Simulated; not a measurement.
The system is Mn2Ge.

```
Ge Mn
1.0
     0.00000    2.73096    2.73096
     2.73096    0.00000    2.73096
     2.73096    2.73096    0.00000
Ge Mn
1 2
Direct
  0.75000 0.75000 0.75000
  0.25000 0.25000 0.25000
  0.00000 0.00000 0.00000
```

The cell comes from a database or a generator and needn't be the stable form of this composition.

| Quantity | Value |
| --- | --- |
| Program | unnamed code |
| Task | single point |
| Functional | PBE |
| Potentials or basis | built-in PAW |
| Cutoff | 420 eV (not typed: the program's choice for these potentials) |
| k mesh | 8 × 8 × 8 |
| Occupations | fermi-dirac, width 0.05 eV |
| Spin | collinear spin, ferromagnetic start |
| Starting moments | [0.0, 4.0, 4.0] μB |

On this cell: pressure 7.9 GPa; largest force zero by symmetry; net moment 0.00 μB per cell; site moments Ge +0.03; Mn -1.68, +1.59 μB; band gap on the k mesh none (metal or under the smearing width).

The same run follows on a disturbed copy (atoms moved at random, drawn with an rms of 0.05 Å):

```
Ge Mn
1.0
     0.00000    2.73096    2.73096
     2.73096    0.00000    2.73096
     2.73096    2.73096    0.00000
Ge Mn
1 2
Direct
  0.75842 0.75429 0.74740
  0.22906 0.26001 0.24801
  0.99381 0.99285 0.99771
```

Problem. What does the disturbed cell give?

Solution. The energy (extrapolated to zero smearing) moves by +19.0 meV/atom; pressure 8.4 GPa; largest force 1.080 eV/Å; net moment 0.00 μB per cell; site moments Ge +0.02; Mn -1.65, +1.54 μB; band gap on the k mesh none (metal or under the smearing width).

Forces on the atoms (eV/Å):
```
Ge  -0.335 -0.598 -0.834
Mn  -0.239  0.327  0.090
Mn   0.575  0.271  0.743
```

Stress tensor (GPa, compression positive):
```
8.29 3.87 2.57
3.87 8.65 1.55
2.57 1.55 8.29
```

Caveats: the starting moments weren't kept.

Of two timed runs behind this (PBE single point; inputs of 3 atoms), the shorter took 8.1 s of wall time and the longer 58 s, on 2 threads of Arm Neoverse V2. Launch command: `dft run input.yaml --threads 2 --pin off --max-ram 5120MiB --backend cpu --events-out ev --progress --plain --runs-dir out`. The hosts were shared, so the times are rough. The program was a development build.
